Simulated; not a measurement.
**CH2AsNO: a spread of methods and bases**

How do the results and run time of CH2AsNO respond when the settings are drawn wide?

Computed with an electronic-structure code, Gaussian basis. Level: the settings change from run to run.

## Step 1: The geometry

The geometry comes from an earlier relaxation with PBE0-D4 in a triple-zeta def2 set; it is a stationary point.

SMILES `C1=N[AsH]O1`, 6 atoms, charge 0, spin multiplicity 1.

Atoms are counted from 1 here; the program's logs count them from 0.

Bond lengths: C1–N2 1.280 Å, C1–O4 1.346 Å, C1–H5 1.091 Å, N2–As3 1.886 Å, As3–O4 1.885 Å, As3–H6 1.533 Å. Angles: N2–C1–O4 115.9°, N2–C1–H5 126.6°, O4–C1–H5 117.5°, C1–N2–As3 86.7°, N2–As3–O4 72.3°, N2–As3–H6 96.8°, O4–As3–H6 94.6°, C1–O4–As3 84.9°.

## Step 2: wB97/cc-pVTZ-DK

File in.yaml:

```yaml
crystal:
  periodic: [false, false, false]
  atoms:
    - {symbol: C, position_ang: [0.358461, -0.318768, -0.736950]}
    - {symbol: N, position_ang: [0.206144, 0.946020, -0.611771]}
    - {symbol: As, position_ang: [-1.061861, 0.551873, 0.727434]}
    - {symbol: O, position_ang: [-0.345633, -1.082617, 0.119263]}
    - {symbol: H, position_ang: [0.991561, -0.829301, -1.464405]}
    - {symbol: H, position_ang: [-0.106673, 0.668794, 1.920330]}
basis:
  gaussian: {orbitals: cc-pVTZ-DK}
hamiltonian: {xc: {name: wB97}}
output: {forces: true}
```

On the command line:

```bash
> dft run in.yaml --threads 2 --pin off --events-out ev --progress --plain --max-ram 4352MiB
```

The log of the run:

```text
Functional definition: wB97
  name "wB97"
  cite "Chai & Head-Gordon, J. Chem. Phys. 128, 084106 (2008) doi:10.1063/1.2834918"
  cite "Becke, J. Chem. Phys. 107, 8554 (1997) doi:10.1063/1.475007"
  parameter omega = 0.4/bohr
  parameter cx1 = 1.13116
  parameter cx2 = -2.74915
  parameter cx3 = 12.0900
  parameter cx4 = -5.71642
  parameter css1 = -2.55352
  parameter css2 = 11.8926
  parameter css3 = -26.9452
  parameter css4 = 17.0927
  parameter cos1 = 3.99051
  parameter cos2 = -17.0066
  parameter cos3 = 1.07292
  parameter cos4 = 8.88211
  # The coefficients of nought are those of the uniform gas.
  exchange = spin_sum(e_x_unif_sr(omega)*poly(b97_u_x, 1, cx1, cx2, cx3, cx4)) + exact_x_lr(omega)
  correlation = spin_sum(e_c_pw_same_spin*poly(b97_u_same, 1, css1, css2, css3, css4))
      + integral(e_c_pw_opposite_spin*poly(b97_u_opposite, 1, cos1, cos2, cos3, cos4))
1004 factors; their error is unknown
259 factors; integrals over basis functions are off by at most 1.9e-5 eV
mean field evaluation 1: about -66128.4257 eV, gradient 5.2e1 eV
mean field evaluation 2: about -66128.1148 eV, gradient 5.6e1 eV
mean field evaluation 4: about -66133.4570 eV, gradient 1.4e0 eV
mean field evaluation 8: about -66133.4616 eV, gradient 9.0e-2 eV
mean field evaluation 16: about -66133.4355 eV, gradient 1.5e-4 eV
mean field -66133.43551931 eV, -2430.3589284819 hartree, gradient 5.1e-5 eV, S^2 0.000000; 0 other end points of the search recorded, 0 dependent functions left out
the calculation of the forces begins
reference -66133.43551115 eV, -2430.3589281822 hartree; 28, 28 occupied and 133, 133 virtual orbitals, 1004 factors
Total energy: -66133.43551115 eV, -2430.3589281822 hartree
Relativity: scalar
Atom 0 at     0.358461    -0.318768    -0.736950 Å, force     0.120345     0.020809    -0.137466 eV/Å
Atom 1 at     0.206144     0.946020    -0.611771 Å, force    -0.209162    -0.038932     0.203668 eV/Å
Atom 2 at    -1.061861     0.551873     0.727434 Å, force     0.358664     0.035661     0.015614 eV/Å
Atom 3 at    -0.345633    -1.082617     0.119263 Å, force    -0.113144    -0.014062     0.097214 eV/Å
Atom 4 at     0.991561    -0.829301    -1.464405 Å, force     0.006970     0.001971     0.000488 eV/Å
Atom 5 at    -0.106673     0.668794     1.920330 Å, force    -0.163673    -0.005448    -0.179518 eV/Å
Dipole moment:    -0.144722    -0.042393     0.233001 e Å
```

Wall time 6 s (2 threads of Arm Neoverse V2, shared host); peak memory 0.27 GiB.

Largest force 0.361 eV/Å, dipole 1.33 D.

## Step 3: revPBE0/cc-pVDZ

This run has D3(BJ) with three-body dispersion.

in.yaml, as its differences from that of step 2:

```diff
@@ -10,4 +10,4 @@
 basis:
-  gaussian: {orbitals: cc-pVTZ-DK}
-hamiltonian: {xc: {name: wB97}}
+  gaussian: {orbitals: cc-pVDZ}
+hamiltonian: {xc: {name: revPBE0}, dispersion: d3bjatm}
 output: {forces: true}
```

Launched as before.

The log of the run:

```text
Functional definition: revPBE0
  name "revPBE0"
  cite "Zhang & Yang, Phys. Rev. Lett. 80, 890 (1998) doi:10.1103/PhysRevLett.80.890"
  cite "Adamo & Barone, J. Chem. Phys. 110, 6158 (1999) doi:10.1063/1.478522"
  cite "Perdew, Burke & Ernzerhof, Phys. Rev. Lett. 77, 3865 (1996) doi:10.1103/PhysRevLett.77.3865"
  parameter a = 0.25
  parameter kappa = 1.245
  parameter beta = 0.06672455060314922
  exchange = (1 - a)*pbe_x(kappa = kappa, mu = beta*pi^2/3) + a*exact_x
  correlation = pbe_c(beta = beta)
809 factors; integrals over basis functions are off by at most 1.2e-3 eV
mean field evaluation 1: about -65434.2362 eV, gradient 4.9e1 eV
mean field evaluation 2: about -65423.6340 eV, gradient 8.1e1 eV
mean field evaluation 4: about -65439.4866 eV, gradient 1.8e0 eV
mean field evaluation 8: about -65439.6015 eV, gradient 6.0e-1 eV
mean field evaluation 16: about -65439.6023 eV, gradient 2.3e-4 eV
mean field -65439.60230223 eV, -2404.8610280513 hartree, gradient 2.1e-5 eV, S^2 0.000000; 0 other end points of the search recorded, 0 dependent functions left out
the calculation of the forces begins
reference -65439.60232612 eV, -2404.8610289293 hartree; 28, 28 occupied and 51, 51 virtual orbitals, 809 factors
Total energy: -65439.86789257 eV, -2404.8707883163 hartree
Atom 0 at     0.358461    -0.318768    -0.736950 Å, force     0.057277    -0.282065    -0.063519 eV/Å
Atom 1 at     0.206144     0.946020    -0.611771 Å, force     0.244042     0.741607    -0.286885 eV/Å
Atom 2 at    -1.061861     0.551873     0.727434 Å, force    -0.564164     0.390655     0.452238 eV/Å
Atom 3 at    -0.345633    -1.082617     0.119263 Å, force     0.035293    -0.725292     0.018205 eV/Å
Atom 4 at     0.991561    -0.829301    -1.464405 Å, force     0.182600    -0.145022    -0.203201 eV/Å
Atom 5 at    -0.106673     0.668794     1.920330 Å, force     0.044951     0.020116     0.083162 eV/Å
Dipole moment:    -0.118050    -0.039004     0.221168 e Å
```

It took 1.6 s on 2 threads of Arm Neoverse V2, shared host.

Largest force 0.832 eV/Å, dipole 1.22 D.

## Step 4: r2SCAN/pcseg-2

Options: atoms shaken by 0.08 Å, D3(BJ) with three-body dispersion, high accuracy.

File in.yaml:

```yaml
crystal:
  periodic: [false, false, false]
  atoms:
    - {symbol: C, position_ang: [0.295850, -0.378058, -0.609456]}
    - {symbol: N, position_ang: [0.219590, 0.955327, -0.701005]}
    - {symbol: As, position_ang: [-1.029726, 0.501924, 0.672914]}
    - {symbol: O, position_ang: [-0.332111, -1.108454, 0.129842]}
    - {symbol: H, position_ang: [1.048777, -0.862324, -1.515416]}
    - {symbol: H, position_ang: [0.019364, 0.798656, 2.064652]}
basis:
  gaussian: {orbitals: pcseg-2}
hamiltonian: {xc: {name: r2SCAN}, dispersion: d3bjatm}
accuracy: high
output: {forces: true}
```

Launched as before.

The log of the run:

```text
Functional definition: r2SCAN
  name "r2SCAN"
  cite "Furness, Kaplan, Ning, Perdew & Sun, J. Phys. Chem. Lett. 11, 8208 (2020) doi:10.1021/acs.jpclett.0c02405"
  cite "Furness, Kaplan, Ning, Perdew & Sun, J. Phys. Chem. Lett. 11, 9248 (2020) doi:10.1021/acs.jpclett.0c03077"
  parent r2scan
  parameter k0 = 0.174
  parameter k1 = 0.065
  parameter a1 = 4.9479
  exchange = r2scan_x(k0 = k0, k1 = k1, a1 = a1)
  correlation = r2scan_c
2801 factors; integrals over basis functions are off by at most 4.6e-9 eV
mean field evaluation 1: about -65435.9437 eV, gradient 6.8e1 eV
mean field evaluation 2: about -65308.3686 eV, gradient 1.8e2 eV
mean field evaluation 4: about -65442.6059 eV, gradient 3.8e1 eV
mean field evaluation 8: about -65445.2352 eV, gradient 2.5e-1 eV
mean field evaluation 16: about -65445.2297 eV, gradient 1.8e-4 eV
mean field -65445.22966770 eV, -2405.0678299179 hartree, gradient 2.2e-8 eV, S^2 0.000000; 0 other end points of the search recorded, 0 dependent functions left out
the calculation of the forces begins
reference -65445.22966854 eV, -2405.0678299489 hartree; 28, 28 occupied and 133, 133 virtual orbitals, 2801 factors
Total energy: -65445.25921239 eV, -2405.0689156655 hartree
Atom 0 at     0.295850    -0.378058    -0.609456 Å, force     7.776718     3.387727   -10.132787 eV/Å
Atom 1 at     0.219590     0.955327    -0.701005 Å, force    -1.110525    -2.711151     2.016987 eV/Å
Atom 2 at    -1.029726     0.501924     0.672914 Å, force    -0.818653     3.073483     3.320767 eV/Å
Atom 3 at    -0.332111    -1.108454     0.129842 Å, force    -2.648465    -3.751705     4.071905 eV/Å
Atom 4 at     1.048777    -0.862324    -1.515416 Å, force    -1.880949     0.587721     2.511894 eV/Å
Atom 5 at     0.019364     0.798656     2.064652 Å, force    -1.318126    -0.586074    -1.788766 eV/Å
Dipole moment:    -0.212415    -0.140453     0.256068 e Å
```

Wall time 15 s (2 threads of Arm Neoverse V2, shared host); peak memory 0.62 GiB.

Largest force 13.215 eV/Å, dipole 1.73 D.

## Step 5: B3LYP/aug-cc-pVTZ

Set apart from the defaults: relativity set to scalar.

File in.yaml:

```yaml
crystal:
  periodic: [false, false, false]
  atoms:
    - {symbol: C, position_ang: [0.358461, -0.318768, -0.736950]}
    - {symbol: N, position_ang: [0.206144, 0.946020, -0.611771]}
    - {symbol: As, position_ang: [-1.061861, 0.551873, 0.727434]}
    - {symbol: O, position_ang: [-0.345633, -1.082617, 0.119263]}
    - {symbol: H, position_ang: [0.991561, -0.829301, -1.464405]}
    - {symbol: H, position_ang: [-0.106673, 0.668794, 1.920330]}
basis:
  gaussian: {orbitals: aug-cc-pVTZ}
hamiltonian: {xc: {name: B3LYP}, pseudopotentials: {relativity: scalar}}
```

Launched as before.

The log of the run:

```text
Functional definition: B3LYP
  name "B3LYP"
  cite "Stephens, Devlin, Chabalowski & Frisch, J. Phys. Chem. 98, 11623 (1994) doi:10.1021/j100096a001"
  cite "Becke, Phys. Rev. A 38, 3098 (1988) doi:10.1103/PhysRevA.38.3098"
  cite "Lee, Yang & Parr, Phys. Rev. B 37, 785 (1988) doi:10.1103/PhysRevB.37.785"
  cite "Vosko, Wilk & Nusair, Can. J. Phys. 58, 1200 (1980) doi:10.1139/p80-159"
  parameter a0 = 0.2
  parameter ax = 0.72
  parameter ac = 0.81
  exchange = (1 - a0 - ax)*slater_x + ax*b88_x + a0*exact_x
  correlation = (1 - ac)*vwn_rpa_c + ac*lyp_c
1220 factors; their error is unknown
mean field evaluation 1: about -65972.9254 eV, gradient 7.0e1 eV
mean field evaluation 2: about -65916.7906 eV, gradient 1.5e2 eV
mean field evaluation 4: about -65981.5792 eV, gradient 2.3e1 eV
mean field evaluation 8: about -65982.5192 eV, gradient 1.4e-1 eV
mean field evaluation 16: about -65982.7423 eV, gradient 2.1e-4 eV
mean field -65982.74232944 eV, -2424.8210558979 hartree, gradient 2.8e-5 eV, S^2 0.000000; 0 other end points of the search recorded, 0 dependent functions left out
reference -65982.74259491 eV, -2424.8210656538 hartree; 28, 28 occupied and 215, 215 virtual orbitals, 1220 factors
Total energy: -65982.74259491 eV, -2424.8210656538 hartree
Relativity: scalar
```

Run time: 4.8 s. Hardware: 2 threads of Arm Neoverse V2, shared host; peak memory 0.48 GiB.

## Step 6: wB97M-V/aug-cc-pVDZ

This run has charge +1, multiplicity 2.

in.yaml, as its differences from that of step 5:

```diff
@@ -10,3 +10,6 @@
 basis:
-  gaussian: {orbitals: aug-cc-pVTZ}
-hamiltonian: {xc: {name: B3LYP}, pseudopotentials: {relativity: scalar}}
+  gaussian: {orbitals: aug-cc-pVDZ}
+total_charge: 1
+magnetization: {spin_polarized: true, initial_magnetization: 1}
+hamiltonian: {xc: {name: wB97M-V}}
+output: {forces: true}
```

Launched as before.

The log of the run:

```text
Functional definition: wB97M-V
  name "wB97M-V"
  cite "Mardirossian & Head-Gordon, J. Chem. Phys. 144, 214110 (2016) doi:10.1063/1.4952647"
  cite "Becke, J. Chem. Phys. 107, 8554 (1997) doi:10.1063/1.475007"
  cite "Vydrov & Van Voorhis, J. Chem. Phys. 133, 244103 (2010) doi:10.1063/1.3521275"
  # Of w^i u^j: cxij and so on, Table III.
  parameter omega = 0.3/bohr
  parameter cx = 0.15
  parameter cx01 = 1.007
  parameter cx10 = 0.259
  parameter css00 = 0.443
  parameter css04 = -1.437
  parameter css10 = -4.535
  parameter css20 = -3.390
  parameter css43 = 4.278
  parameter cos00 = 1.000
  parameter cos10 = 1.358
  parameter cos20 = 2.924
  parameter cos21 = -8.812
  parameter cos60 = -1.390
  parameter cos61 = 9.142
  parameter b = 6.0
  parameter c = 0.01
  gx(w, u) = 1 - cx + cx01*u + cx10*w
  gss(w, u) = css00 + css04*u^4 + css10*w + css20*w^2 + css43*w^4*u^3
  gos(w, u) = cos00 + cos10*w + (cos20 + cos21*u)*w^2 + (cos60 + cos61*u)*w^6
  exchange = spin_sum(e_x_unif_sr(omega)*gx(b97_w, b97_u_x)) + cx*exact_x_sr(omega) + exact_x_lr(omega)
  correlation = spin_sum(e_c_pw_mod_same_spin*gss(b97_w, b97_u_same))
      + integral(e_c_pw_mod_opposite_spin*gos(b97_w_opposite, b97_u_opposite)) + vv10(b, c)
1284 factors; integrals over basis functions are off by at most 6.1e-4 eV
462 factors; integrals over basis functions are off by at most 6.4e-6 eV
mean field evaluation 1: about -65415.8074 eV, gradient 5.8e1 eV
mean field evaluation 2: about -65386.7485 eV, gradient 9.6e1 eV
mean field evaluation 4: about -65430.8565 eV, gradient 9.9e0 eV
mean field evaluation 8: about -65431.3975 eV, gradient 8.0e-1 eV
mean field evaluation 16: about -65431.5568 eV, gradient 9.7e-2 eV
mean field evaluation 32: about -65431.5648 eV, gradient 1.3e-2 eV
mean field evaluation 64: about -65431.5013 eV, gradient 2.3e-1 eV
mean field -65431.56475926 eV, -2404.5656537953 hartree, gradient 3.4e-7 eV, S^2 0.763481; 4 other end points of the search recorded, 0 dependent functions left out
the calculation of the forces begins
reference -65431.56482818 eV, -2404.5656563279 hartree; 28, 27 occupied and 95, 96 virtual orbitals, 1284 factors
Total energy: -65431.56482818 eV, -2404.5656563279 hartree
Atom 0 at     0.358461    -0.318768    -0.736950 Å, force     1.327168    -2.006142    -0.822811 eV/Å
Atom 1 at     0.206144     0.946020    -0.611771 Å, force    -0.573861     0.479281    -0.688212 eV/Å
Atom 2 at    -1.061861     0.551873     0.727434 Å, force    -0.602265     0.486771     2.119267 eV/Å
Atom 3 at    -0.345633    -1.082617     0.119263 Å, force    -0.338586     1.082579    -0.777044 eV/Å
Atom 4 at     0.991561    -0.829301    -1.464405 Å, force     0.487722    -0.027438     0.036863 eV/Å
Atom 5 at    -0.106673     0.668794     1.920330 Å, force    -0.300177    -0.015051     0.131938 eV/Å
Dipole moment:     0.149752     0.022808     0.016885 e Å
```

Wall time 55 s (2 threads of Arm Neoverse V2, shared host); peak memory 0.64 GiB.

Largest force 2.542 eV/Å, ⟨S²⟩ 0.763.

[end of part 1 of 2]
